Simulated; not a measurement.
MoPd:

```
Pd Mo
1.0
     1.38767    0.80117    4.64477
    -1.38767    0.80117    4.64477
     0.00000   -1.60234    4.64477
Pd Mo
1 1
Direct
  0.50000 0.50000 0.50000
  0.00000 0.00000 0.00000
```

The cell comes from a database or a generator and needn't be the stable form of this composition.

Program: an electronic-structure code. Alike in all runs: task band structure; potentials or basis built-in PAW; no spin polarisation; cell as given; smearing fermi-dirac 0.05 eV.

Q: Order these runs on this cell by their pressure, lowest first.
A. level r2SCAN; k mesh 6 × 6 × 6; cutoff (eV) 500; mesh quality coarse
B. level PBEsol; k mesh 11 × 11 × 11; cutoff (eV) 420; mesh quality not flagged
C. level LDA; k mesh 11 × 11 × 11; cutoff (eV) 420; mesh quality not flagged

A: C (-14.9 GPa), B (-9.9 GPa), A (-6.3 GPa).

Caveats: some runs use coarse meshes; the PAW data sets come from PBE, with cores solved anew for the run's functional, which leaves a small shift of forces and pressure.

Not every run made on this cell is shown here.

Cost: 3 timed runs behind this (inputs of 2 atoms) took 2.9 to 4.1 s of wall time each, on 2 threads of various Arm Neoverse and Intel Xeon processors. The hosts were shared, and the program was a development build.
